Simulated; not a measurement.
**C: relaxation**

Aim: relax C.

Computed with an electronic-structure code (DFT PBEsol, scalar-relativistic, plane waves, PAW, unless a step's input says otherwise).

**The experiment to reproduce.**

“Characterization of the Materials Synthesized by High Pressure-High Temperature Treatment of a Polymer Derived t-BC2N Ceramic”, 2011, pmc:5448883 quotes, for a powder of C: lattice constant a 3.567 Å.

The results are compared with them further down.

### 1 Starting point

Symmetry: Fd-3m, No. 227, cubic system. Conventional cell: a = 3.567 Å, b = 3.567 Å, c = 3.567 Å, α = 90.00°, β = 90.00°, γ = 90.00°. C (site symmetry -43m) has 4 C at 1.54 Å as nearest neighbours.

Coordinates:

```
C
1.0
     0.00000    1.78340    1.78340
     1.78340    0.00000    1.78340
     1.78340    1.78340    0.00000
C
2
Direct
  0.50000 0.50000 0.50000
  0.75000 0.75000 0.75000
```

The structure comes from the Crystallography Open Database.

### 2 A first look at the start

input.yaml reads:

```yaml
crystal:
  lattice:
    - [0.0, 1.7834, 1.7834]
    - [1.7834, 0.0, 1.7834]
    - [1.7834, 1.7834, 0.0]
  atoms:
    - { symbol: C, position: [0.5, 0.5, 0.5] }
    - { symbol: C, position: [0.75, 0.75, 0.75] }
basis:
  ecutwfc: 420
kpoints:
  mp_grid: { grid: [8, 8, 8] }
hamiltonian:
  xc: pbesol
scf:
  occupations: { method: gaussian, width: 0.1 }
output:
  forces: true
  stress: true
  eigenvalues: true
```

The run is started by

```sh
$ dft run input.yaml --threads 4 --pin off --max-ram 12288MiB --backend cpu --events-out ev --progress --plain --runs-dir out
```

The program printed, shortened:

```text
[...]
SCF converged after 6 iterations
Free energy (F): -493.333099 eV
[...]
E sigma→0 (E₀):  -493.333099 eV
Fermi energy:    15.293661 eV
[...]
--- Forces (eV/Å), atoms counted from 1 ---
  atom   1  C      0.00000000    -0.00000000    -0.00000000
  atom   2  C      0.00000000    -0.00000000    -0.00000000
[...]
--- Stress (GPa, compression-positive) ---
       -4.815798       0.000000      -0.000000
        0.000000      -4.815798      -0.000000
       -0.000000      -0.000000      -4.815798
  P = ⅓ Tr σ = -4.8158 GPa (-48.158 kbar)
--- Band table (eV; the first three rows and the last of 29) ---
  k-point 0: bands = ["-8.2317", "13.2896", "13.2896", "13.2896", "18.8294", "18.8294", "18.8294", "26.6008"]
[...]
```

It took 0.76 s on 4 threads of Arm Neoverse V1, shared host; peak memory 0.23 GiB.

Read-out: pressure -4.8 GPa, largest force 0.00 eV/Å, gap on this mesh 4.01 eV. By this gap the next run takes a mesh of 12×12×12 and a smearing of 0.02 eV.

### 3 The relaxation

input.yaml: that of step 2 with these lines changed.

```diff
@@ -11,3 +11,3 @@
 kpoints:
-  mp_grid: { grid: [8, 8, 8] }
+  mp_grid: { grid: [12, 12, 12] }
 hamiltonian:
@@ -15,3 +15,3 @@
 scf:
-  occupations: { method: gaussian, width: 0.1 }
+  occupations: { method: gaussian, width: 0.02 }
 output:
@@ -20 +20,6 @@
   eigenvalues: true
+relax:
+  adjacent_minimum: "off"
+  f_tol: 0.005
+  max_steps: 80
+  cell: { stress_tol: 0.05 }
```

The run is started by

```sh
$ dft run input.yaml --threads 4 --pin off --max-ram 12288MiB --backend cpu --events-out ev --progress --plain --runs-dir out
```

The program printed:

```text
Warning: RAYON_NUM_THREADS=4 ignored (pool sized by the plan → 4); use --threads N
Engine: dft, aarch64-unknown-linux-gnu
Pseudopotentials: kind: paw
Pseudopotential: C, paw, valence charge 4, recommended cutoff 420 eV (normal), C.paw
Functional definition: PBEsol
  exchange = pbesol_x
  correlation = pbesol_c
Crystal: 2 atoms, lattice volume = 11.344 Å³
Basis set: ecut = 420 eV, 229 PW (Γ), exchange–correlation on 36×36×36 points (8 copies of the dense FFT grid, shifted against one another)
Bands: 8, of which v1, the nominal top of the filled ones, is band 4 counted from 1 (3 counted from 0)
Symmetry: 48 space group operations
Space group: Fd-3m (ITA 227), of the structure as read, at distance tolerance 2.2e-5 Å
k-points: 72 of 1728
Non-local potential: C, projectors of the file, l = 0: 2, l = 1: 2, l = 2: 1
PAW form: soft (Blöchl's): semilocal exchange-correlation on the pseudo side does not see the compensation charge
PAW frozen core: C, regenerated for the run's functional, and the local potential with it (the file was generated under x = pbe(κ = 0.804, μ = 0.2195149727645171), c = pbe(β = 0.06672455060314922))
PAW one-centre angular grid: C, 110 points (default); XC on 64 Gauss nodes
Initial density: superposition of atomic densities (neutral atoms: chi_scale 0, normalization atom), corrected by the library's trained network
Initial wavefunctions: pseudopotential atomic-orbital guess
Functional: x = pbesol(κ = 0.804, μ = 0.12345679012345678), c = pbesol(β = 0.046)
SCF iter   1: F=—  HF=-493.334847 eV  |F-HF|=—  |Δ(HF+E_count)|=         —  Δρ=5.31e-3  dr2=2.63e-3  ethr=1.77e-3  ⟨swp⟩=5.1  Hψ=3762  notcnv=0
preconditioner: auto → none  [insulator: Δε(μ)=4.016 eV  Ē_g=19.579 eV  σ=0.020 eV  W_gap=1.00  n_scr=0 (ndim 8)  ℏωp=31.2 eV  f_vac=0.000  D(μ)=0.00/eV (n_scr^D=0)  ε∞_Penn≈3.5]
SCF iter   2: F=—  HF=-493.334185 eV  |F-HF|=—  |Δ(HF+E_count)|=   6.62e-4  Δρ=2.14e-3  dr2=4.24e-4  ethr=3.29e-5  ⟨swp⟩=2.0  Hψ=1435  notcnv=0
SCF iter   3: F=—  HF=-493.334110 eV  |F-HF|=—  |Δ(HF+E_count)|=   7.43e-5  Δρ=2.02e-4  dr2=2.16e-6  ethr=5.30e-6  ⟨swp⟩=2.0  Hψ=866  notcnv=0
SCF iter   4: F=—  HF=-493.334112 eV  |F-HF|=—  |Δ(HF+E_count)|=   2.09e-6  Δρ=2.96e-5  dr2=6.17e-8  ethr=2.70e-8  ⟨swp⟩=2.0  Hψ=864  notcnv=0
iter 5 did not close the SCF: its close was put off for the readings that it lacked (scf_convergence_deferred on its scf_iter line)
SCF iter   5: F=-493.334112 eV  HF=-493.334112 eV  |F-HF|=9.94e-11  |Δ(HF+E_count)|=   2.31e-8  Δρ=3.73e-6  dr2=5.29e-10  ethr=7.71e-10  ⟨swp⟩=2.0  Hψ=866  notcnv=0
SCF iter   6: F=-493.334112 eV  HF=-493.334112 eV  |F-HF|=1.14e-13  |Δ(HF+E_count)|=  6.20e-11  Δρ=3.79e-8  dr2=3.60e-14  ethr=6.62e-12  ⟨swp⟩=1.0  Hψ=1705  notcnv=0
SCF 1 converged in 6 iterations: F = -493.334112 eV  dr2 = 3.60e-14
relax step   1: F+E_penalty+E_count = -493.33411224 eV  Δ(F+E_penalty+E_count) = +0.000e0 eV  max|allowed force component| = 2.197e-17 eV/Å  Δτ_max = 0.0000 Å  P = -4.822 GPa  Ω = 11.344 Å³  (6 SCF iters, dr2 threshold 1.00e-7 eV, accepted)
Crystal: 2 atoms, lattice volume = 11.269 Å³
Initial density: handed on by an earlier stage of this run
Initial wavefunctions: those handed on with the density
iter 1 solved again at ethr=3.68e-6 eV; its pass at ethr=3.10e-3 eV (dr2=2.95e-4 eV) is discarded
SCF iter   1: F=—  HF=-493.336269 eV  |F-HF|=—  |Δ(HF+E_count)|=         —  Δρ=1.73e-3  dr2=2.89e-4  ethr=3.68e-6  ⟨swp⟩=1.0  Hψ=4055  notcnv=0
preconditioner: auto → none  [insulator: Δε(μ)=4.065 eV  Ē_g=19.675 eV  σ=0.020 eV  W_gap=1.00  n_scr=0 (ndim 8)  ℏωp=31.3 eV  f_vac=0.000  D(μ)=0.00/eV (n_scr^D=0)  ε∞_Penn≈3.5]
SCF iter   2: F=—  HF=-493.336177 eV  |F-HF|=—  |Δ(HF+E_count)|=   9.21e-5  Δρ=6.91e-4  dr2=4.79e-5  ethr=3.61e-6  ⟨swp⟩=1.6  Hψ=679  notcnv=0
SCF iter   3: F=—  HF=-493.336161 eV  |F-HF|=—  |Δ(HF+E_count)|=   1.55e-5  Δρ=4.81e-5  dr2=1.05e-7  ethr=5.98e-7  ⟨swp⟩=2.2  Hψ=867  notcnv=0
iter 4 did not close the SCF: its close was put off for the readings that it lacked (scf_convergence_deferred on its scf_iter line)
SCF iter   4: F=-493.336162 eV  HF=-493.336162 eV  |F-HF|=1.25e-10  |Δ(HF+E_count)|=   1.21e-7  Δρ=2.75e-6  dr2=5.58e-10  ethr=1.32e-9  ⟨swp⟩=2.2  Hψ=870  notcnv=0
iter 5 did not close the SCF: its close was put off for the readings that it lacked (scf_convergence_deferred on its scf_iter line)
SCF iter   5: F=-493.336162 eV  HF=-493.336162 eV  |F-HF|=1.14e-12  |Δ(HF+E_count)|=  3.07e-12  Δρ=2.45e-7  dr2=1.80e-12  ethr=6.98e-12  ⟨swp⟩=2.0  Hψ=853  notcnv=0
SCF iter   6: F=-493.336162 eV  HF=-493.336162 eV  |F-HF|=5.68e-14  |Δ(HF+E_count)|=  1.31e-12  Δρ=7.58e-9  dr2=1.26e-15  ethr=1.00e-12  ⟨swp⟩=1.0  Hψ=1440  notcnv=0
SCF 2 converged in 6 iterations: F = -493.336162 eV  dr2 = 1.26e-15
relax step   2: F+E_penalty+E_count = -493.33616151 eV  Δ(F+E_penalty+E_count) = -2.049e-3 eV  max|allowed force component| = 2.220e-16 eV/Å  Δτ_max = 0.0000 Å  P = -1.854 GPa  Ω = 11.269 Å³  energy of the carried Pulay correction = +4.850e-4 eV  (6 SCF iters, dr2 threshold 2.00e-7 eV, accepted)
Crystal: 2 atoms, lattice volume = 11.223 Å³
iter 1 solved again at ethr=1.44e-6 eV; its pass at ethr=3.10e-3 eV (dr2=1.15e-4 eV) is discarded
SCF iter   1: F=—  HF=-493.336770 eV  |F-HF|=—  |Δ(HF+E_count)|=         —  Δρ=1.09e-3  dr2=1.13e-4  ethr=1.44e-6  ⟨swp⟩=1.0  Hψ=4063  notcnv=0
preconditioner: auto → none  [insulator: Δε(μ)=4.071 eV  Ē_g=19.736 eV  σ=0.020 eV  W_gap=1.00  n_scr=0 (ndim 8)  ℏωp=31.4 eV  f_vac=0.000  D(μ)=0.00/eV (n_scr^D=0)  ε∞_Penn≈3.5]
SCF iter   2: F=—  HF=-493.336734 eV  |F-HF|=—  |Δ(HF+E_count)|=   3.57e-5  Δρ=4.32e-4  dr2=1.86e-5  ethr=1.41e-6  ⟨swp⟩=1.5  Hψ=678  notcnv=0
iter 3 did not close the SCF: its close was put off for the readings that it lacked (scf_convergence_deferred on its scf_iter line)
SCF iter   3: F=-493.336728 eV  HF=-493.336728 eV  |F-HF|=4.50e-8  |Δ(HF+E_count)|=   5.91e-6  Δρ=3.01e-5  dr2=4.13e-8  ethr=2.33e-7  ⟨swp⟩=2.2  Hψ=867  notcnv=0
iter 4 did not close the SCF: its close was put off for the readings that it lacked (scf_convergence_deferred on its scf_iter line)
SCF iter   4: F=-493.336728 eV  HF=-493.336728 eV  |F-HF|=6.13e-11  |Δ(HF+E_count)|=   4.73e-8  Δρ=1.77e-6  dr2=2.41e-10  ethr=5.16e-10  ⟨swp⟩=2.1  Hψ=870  notcnv=0
iter 5 did not close the SCF: its close was put off for the readings that it lacked (scf_convergence_deferred on its scf_iter line)
SCF iter   5: F=-493.336728 eV  HF=-493.336728 eV  |F-HF|=3.41e-13  |Δ(HF+E_count)|=  4.50e-11  Δρ=1.53e-7  dr2=7.11e-13  ethr=3.01e-12  ⟨swp⟩=2.0  Hψ=860  notcnv=0
SCF iter   6: F=-493.336728 eV  HF=-493.336728 eV  |F-HF|=0.00e0  |Δ(HF+E_count)|=  3.98e-13  Δρ=4.78e-9  dr2=5.21e-16  ethr=1.00e-12  ⟨swp⟩=1.0  Hψ=1440  notcnv=0
SCF 3 converged in 6 iterations: F = -493.336728 eV  dr2 = 5.21e-16
relax step   3: F+E_penalty+E_count = -493.33672818 eV  Δ(F+E_penalty+E_count) = -5.667e-4 eV  max|allowed force component| = 2.868e-16 eV/Å  Δτ_max = 0.0000 Å  P = +0.025 GPa  Ω = 11.223 Å³  energy of the carried Pulay correction = +7.864e-4 eV  (6 SCF iters, dr2 threshold 2.00e-7 eV, accepted)
Initial wavefunctions: pseudopotential atomic-orbital guess (no wavefunctions were taken with the density)
iter 1 solved again at ethr=2.44e-8 eV; its pass at ethr=3.10e-3 eV (dr2=1.95e-6 eV) is discarded
SCF iter   1: F=—  HF=-493.335982 eV  |F-HF|=—  |Δ(HF+E_count)|=         —  Δρ=9.08e-5  dr2=1.32e-7  ethr=2.44e-8  ⟨swp⟩=3.2  Hψ=5488  notcnv=0
preconditioner: auto → none  [insulator: Δε(μ)=4.065 eV  Ē_g=19.736 eV  σ=0.020 eV  W_gap=1.00  n_scr=0 (ndim 8)  ℏωp=31.4 eV  f_vac=0.000  D(μ)=0.00/eV (n_scr^D=0)  ε∞_Penn≈3.5]
SCF iter   2: F=—  HF=-493.335983 eV  |F-HF|=—  |Δ(HF+E_count)|=   8.75e-7  Δρ=4.49e-5  dr2=2.97e-8  ethr=1.65e-9  ⟨swp⟩=1.0  Hψ=578  notcnv=0
SCF iter   3: F=—  HF=-493.335983 eV  |F-HF|=—  |Δ(HF+E_count)|=   3.52e-8  Δρ=1.96e-6  dr2=6.55e-11  ethr=3.71e-10  ⟨swp⟩=2.0  Hψ=864  notcnv=0
iter 4 did not close the SCF: its close was put off for the readings that it lacked (scf_convergence_deferred on its scf_iter line)
SCF iter   4: F=-493.335983 eV  HF=-493.335983 eV  |F-HF|=1.71e-13  |Δ(HF+E_count)|=  9.83e-11  Δρ=1.02e-7  dr2=2.59e-13  ethr=1.00e-12  ⟨swp⟩=2.0  Hψ=833  notcnv=0
iter 5 did not close the SCF: its close was put off for the readings that it lacked (scf_convergence_deferred on its scf_iter line)
SCF iter   5: F=-493.335983 eV  HF=-493.335983 eV  |F-HF|=0.00e0  |Δ(HF+E_count)|=  1.14e-13  Δρ=6.78e-9  dr2=2.63e-15  ethr=1.00e-12  ⟨swp⟩=1.0  Hψ=576  notcnv=0
iter 6 did not close the SCF: its close was put off for the readings that it lacked (scf_convergence_deferred on its scf_iter line)
SCF iter   6: F=-493.335983 eV  HF=-493.335983 eV  |F-HF|=5.68e-14  |Δ(HF+E_count)|=  5.68e-14  Δρ=5.18e-10  dr2=1.21e-17  ethr=1.00e-12  ⟨swp⟩=1.0  Hψ=576  notcnv=0
iter 7 did not close the SCF: its close was put off for the readings that it lacked (scf_convergence_deferred on its scf_iter line)
SCF iter   7: F=-493.335983 eV  HF=-493.335983 eV  |F-HF|=1.71e-13  |Δ(HF+E_count)|=  1.14e-13  Δρ=7.56e-11  dr2=5.01e-19  ethr=1.00e-12  ⟨swp⟩=1.0  Hψ=576  notcnv=0
SCF iter   8: F=-493.335983 eV  HF=-493.335983 eV  |F-HF|=1.71e-13  |Δ(HF+E_count)|=  5.68e-14  Δρ=8.27e-12  dr2=2.16e-21  ethr=1.00e-12  ⟨swp⟩=1.0  Hψ=1444  notcnv=0
SCF 4 converged in 8 iterations: F = -493.335983 eV  dr2 = 2.16e-21
relax step   4: F+E_penalty+E_count = -493.33598329 eV  Δ(F+E_penalty+E_count) = +7.449e-4 eV  max|allowed force component| = 2.544e-16 eV/Å  Δτ_max = 0.0000 Å  P = -0.093 GPa  Ω = 11.223 Å³  stress off target by 9.30e-2 GPa  SCF on the basis re-selected at this cell (its energy is not comparable with the rows above)  (8 SCF iters)
basis re-selected at this cell: Δ(F+E_penalty+E_count) = +7.449e-4 eV, ΔP = -0.118 GPa vs the last step (what re-selecting the basis moved, of the pressure what is left beyond the Pulay correction that the steps carried, after the strain that the cell walked since its last selection, with what the two solves' SCF thresholds leave and, on support functions, any second-order correction that the steps lacked; it is no measure of the basis error at this ecutwfc). This SCF's stress stands 9.30e-2 GPa from its target on what of the cell is left free (relax.cell.stress_tol is 5.00e-2 GPa) and its largest allowed force component is 2.54e-16 eV/Å (relax.f_tol is 5.00e-3 eV/Å): not within both, so this SCF does not close the relaxation
Crystal: 2 atoms, lattice volume = 11.221 Å³
iter 1 solved again at ethr=3.53e-9 eV; its pass at ethr=3.10e-3 eV (dr2=2.82e-7 eV) is discarded
SCF iter   1: F=—  HF=-493.335998 eV  |F-HF|=—  |Δ(HF+E_count)|=         —  Δρ=5.38e-5  dr2=2.77e-7  ethr=3.53e-9  ⟨swp⟩=1.0  Hψ=4062  notcnv=0
preconditioner: auto → none  [insulator: Δε(μ)=4.066 eV  Ē_g=19.739 eV  σ=0.020 eV  W_gap=1.00  n_scr=0 (ndim 8)  ℏωp=31.4 eV  f_vac=0.000  D(μ)=0.00/eV (n_scr^D=0)  ε∞_Penn≈3.5]
SCF iter   2: F=—  HF=-493.335999 eV  |F-HF|=—  |Δ(HF+E_count)|=   1.35e-7  Δρ=2.14e-5  dr2=4.58e-8  ethr=3.46e-9  ⟨swp⟩=1.5  Hψ=675  notcnv=0
iter 3 did not close the SCF: its close was put off for the readings that it lacked (scf_convergence_deferred on its scf_iter line)
SCF iter   3: F=-493.335999 eV  HF=-493.335999 eV  |F-HF|=1.11e-10  |Δ(HF+E_count)|=   1.45e-8  Δρ=1.49e-6  dr2=1.02e-10  ethr=5.73e-10  ⟨swp⟩=2.2  Hψ=867  notcnv=0
iter 4 did not close the SCF: its close was put off for the readings that it lacked (scf_convergence_deferred on its scf_iter line)
SCF iter   4: F=-493.335999 eV  HF=-493.335999 eV  |F-HF|=1.14e-13  |Δ(HF+E_count)|=  1.09e-10  Δρ=8.98e-8  dr2=6.30e-13  ethr=1.27e-12  ⟨swp⟩=2.1  Hψ=863  notcnv=0
iter 5 did not close the SCF: its close was put off for the readings that it lacked (scf_convergence_deferred on its scf_iter line)
SCF iter   5: F=-493.335999 eV  HF=-493.335999 eV  |F-HF|=1.71e-13  |Δ(HF+E_count)|=  5.68e-14  Δρ=7.61e-9  dr2=1.73e-15  ethr=1.00e-12  ⟨swp⟩=1.0  Hψ=576  notcnv=0
iter 6 did not close the SCF: its close was put off for the readings that it lacked (scf_convergence_deferred on its scf_iter line)
SCF iter   6: F=-493.335999 eV  HF=-493.335999 eV  |F-HF|=1.14e-13  |Δ(HF+E_count)|=  5.68e-14  Δρ=6.19e-10  dr2=2.18e-17  ethr=1.00e-12  ⟨swp⟩=1.0  Hψ=576  notcnv=0
SCF iter   7: F=-493.335999 eV  HF=-493.335999 eV  |F-HF|=1.71e-13  |Δ(HF+E_count)|=  5.68e-14  Δρ=1.56e-10  dr2=5.91e-19  ethr=1.00e-12  ⟨swp⟩=1.0  Hψ=1440  notcnv=0
SCF 5 converged in 7 iterations: F = -493.335999 eV  dr2 = 5.91e-19
relax step   5: F+E_penalty+E_count = -493.33599860 eV  Δ(F+E_penalty+E_count) = -1.531e-5 eV  max|allowed force component| = 2.197e-16 eV/Å  Δτ_max = 0.0000 Å  P = -0.000 GPa  Ω = 11.221 Å³  energy of the carried Pulay correction = +1.464e-5 eV  (7 SCF iters, accepted)
iter 1 solved again at ethr=2.04e-8 eV; its pass at ethr=3.10e-3 eV (dr2=1.64e-6 eV) is discarded
SCF iter   1: F=—  HF=-493.335999 eV  |F-HF|=—  |Δ(HF+E_count)|=         —  Δρ=4.71e-8  dr2=5.86e-14  ethr=2.04e-8  ⟨swp⟩=3.3  Hψ=5498  notcnv=0
eigensolver tolerance schedule: the retry pair's looser diagonalisation over-reported the residual by 27903644.14 of it (diagonalisation noise at an unbounded share of the residual, at the tolerance the schedule requests for it); recorded, not acted on — ethr = c·dr2/N_el stays at c = 1.0e-1
SCF iter   2: F=—  HF=-493.335999 eV  |F-HF|=—  |Δ(HF+E_count)|=   5.85e-7  Δρ=2.36e-8  dr2=1.49e-14  ethr=1.00e-12  ⟨swp⟩=2.5  Hψ=888  notcnv=0
iter 3 did not close the SCF: its close was put off for the readings that it lacked (scf_convergence_deferred on its scf_iter line)
SCF iter   3: F=-493.335999 eV  HF=-493.335999 eV  |F-HF|=5.68e-14  |Δ(HF+E_count)|=  2.84e-13  Δρ=1.59e-8  dr2=6.71e-15  ethr=1.00e-12  ⟨swp⟩=1.0  Hψ=576  notcnv=0
iter 4 did not close the SCF: its close was put off for the readings that it lacked (scf_convergence_deferred on its scf_iter line)
SCF iter   4: F=-493.335999 eV  HF=-493.335999 eV  |F-HF|=1.14e-13  |Δ(HF+E_count)|=  5.68e-14  Δρ=8.77e-9  dr2=2.03e-15  ethr=1.00e-12  ⟨swp⟩=1.0  Hψ=576  notcnv=0
iter 5 did not close the SCF: its close was put off for the readings that it lacked (scf_convergence_deferred on its scf_iter line)
SCF iter   5: F=-493.335999 eV  HF=-493.335999 eV  |F-HF|=5.68e-14  |Δ(HF+E_count)|=    0.00e0  Δρ=7.18e-9  dr2=1.36e-15  ethr=1.00e-12  ⟨swp⟩=1.0  Hψ=576  notcnv=0
iter 6 did not close the SCF: its close was put off for the readings that it lacked (scf_convergence_deferred on its scf_iter line)
SCF iter   6: F=-493.335999 eV  HF=-493.335999 eV  |F-HF|=1.71e-13  |Δ(HF+E_count)|=  1.14e-13  Δρ=4.54e-9  dr2=5.45e-16  ethr=1.00e-12  ⟨swp⟩=1.0  Hψ=576  notcnv=0
SCF iter   7: F=-493.335999 eV  HF=-493.335999 eV  |F-HF|=5.68e-14  |Δ(HF+E_count)|=  1.71e-13  Δρ=1.59e-9  dr2=6.70e-17  ethr=1.00e-12  ⟨swp⟩=1.1  Hψ=1462  notcnv=0
SCF 6 converged in 7 iterations: F = -493.335999 eV  dr2 = 6.70e-17
relax step   6: F+E_penalty+E_count = -493.33599860 eV  Δ(F+E_penalty+E_count) = -1.137e-13 eV  max|allowed force component| = 2.498e-16 eV/Å  Δτ_max = 0.0000 Å  P = -0.001 GPa  Ω = 11.221 Å³  stress off target by 1.15e-3 GPa  SCF on the basis re-selected at this cell (its energy is not comparable with the rows above)  (7 SCF iters)
basis re-selected at this cell: Δ(F+E_penalty+E_count) = -1.137e-13 eV, ΔP = -0.001 GPa vs the last step (what re-selecting the basis moved, of the pressure what is left beyond the Pulay correction that the steps carried, after the strain that the cell walked since its last selection, with what the two solves' SCF thresholds leave and, on support functions, any second-order correction that the steps lacked; it is no measure of the basis error at this ecutwfc). This SCF's stress stands 1.15e-3 GPa from its target on what of the cell is left free (relax.cell.stress_tol is 5.00e-2 GPa) and its largest allowed force component is 2.50e-16 eV/Å (relax.f_tol is 5.00e-3 eV/Å): within both
SCF converged after 7 iterations
Free energy (F): -493.335999 eV
Harris-Foulkes:  -493.335999 eV  (|F-HF|=5.68e-14)
Internal energy: -493.335999 eV  (E = F + TS)
E sigma→0 (E₀):  -493.335999 eV
Fermi energy:    15.519839 eV
--- Per-component energies (eV) ---
  E_band       = 35.319679
  E_kinetic    = 184.674628
  E_local      = -120.850139  (includes V_loc(G=0)·N_el)
  E_nonlocal   = 53.511033
  E_hartree    = 26.158140
  E_xc         = -96.918681
  E_vxc        = -120.694063  (∫ρ·V_xc dr)
  E_paw        = -190.725754  (= ΣΔE_a)
  E_vpaw       = -13.638077  (= ΣTr[D̂ρ^β])
  E_aug_tail   = 0.000017  (compensation charges beyond the density's cutoff)
  E_ewald      = -349.227444
  E_core_change = 0.042201  (= ΣΔE_core)
  E_smearing   = -0.000000  (= −TS)
  E_closure    = -0.000000  (closes the sum)
  Σ components = -493.335999   (vs F -493.335999, Δ=0.00e0)
--- Forces (eV/Å), atoms counted from 1 ---
  atom   1  C     -0.00000000    -0.00000000    -0.00000000
  atom   2  C      0.00000000     0.00000000     0.00000000
  max |Σ_I F_I| component: 9.25e-17 eV/Å
--- Stress (GPa, compression-positive) ---
       -0.001155      -0.000000       0.000000
       -0.000000      -0.001155      -0.000000
        0.000000      -0.000000      -0.001155
  P = ⅓ Tr σ = -0.0012 GPa (-0.012 kbar)
--- Band table (eV; the first three rows and the last of 72) ---
  k-point 0: bands = ["-8.1814", "13.4869", "13.4869", "13.4869", "19.0573", "19.0573", "19.0573", "27.0474"]
  k-point 1: bands = ["-7.9872", "12.2402", "13.1570", "13.1570", "19.4883", "19.4883", "19.7893", "27.1954"]
  k-point 2: bands = ["-7.4069", "9.6789", "12.4437", "12.4437", "20.4196", "20.4196", "20.9061", "27.6172"]
  k-point 71: bands = ["1.4689", "1.4689", "4.9758", "4.9758", "23.9949", "23.9949", "25.9136", "25.9136"]
--- Relaxed structure (4 steps of the walk, 4 accepted, 2 SCFs on fresh bases) ---
  F+E_penalty+E_count = -493.33599860 eV   max|allowed force component| = 2.498e-16 eV/Å   (the final SCF, on the basis selected at the relaxed cell)
  cell:  # Å, volume = 11.2208 Å³
    - [2.1336870387750286e-34, 1.7769046139239262, 1.7769046139239262]
    - [1.7769046139239262, 2.3566095652142103e-34, 1.7769046139239262]
    - [1.7769046139239262, 1.7769046139239262, 2.0699948883638337e-34]
  atoms:
    - { symbol: C, position: [0.49999999999999994, 0.49999999999999994, 0.49999999999999994] }
    - { symbol: C, position: [0.7499999999999999, 0.7499999999999999, 0.7499999999999999] }
```

It took 1.5 s on 4 threads of Arm Neoverse V1, shared host; peak memory 0.26 GiB.

Step by step:

| step | energy from step 1 (eV/cell) | largest force component (eV/Å) | pressure (GPa) | volume (Å³) |
| --- | --- | --- | --- | --- |
| 1 | 0.0000 | 0.0000 | -4.82 | 11.34 |
| 2 | -0.0020 | 0.0000 | -1.85 | 11.27 |
| 3 | -0.0026 | 0.0000 | 0.02 | 11.22 |
| 4 | -0.0019 | 0.0000 | -0.09 | 11.22 |
| 5 | -0.0019 | 0.0000 | 0.00 | 11.22 |
| 6 | -0.0019 | 0.0000 | 0.00 | 11.22 |

Step 1 is the start. Steps 4, 6 each repeat the geometry before them on a plane-wave basis chosen anew, so the energy can jump there without any move.

Lengths and angles in the start's conventional setting:

|  | before | after | change |
| --- | --- | --- | --- |
| a (Å) | 3.567 | 3.554 | -0.4 % |
| b (Å) | 3.567 | 3.554 | -0.4 % |
| c (Å) | 3.567 | 3.554 | -0.4 % |
| volume (Å³/atom) | 5.67 | 5.61 | -1.1 % |
| shortest distance (Å) | 1.544 | 1.539 | -0.4 % |
| space group (0.01 Å) | Fd-3m | Fd-3m | same |

Forces and stress were held to the start's 48 operations: a distortion of lower symmetry was not tested.

[end of part 1 of 2]
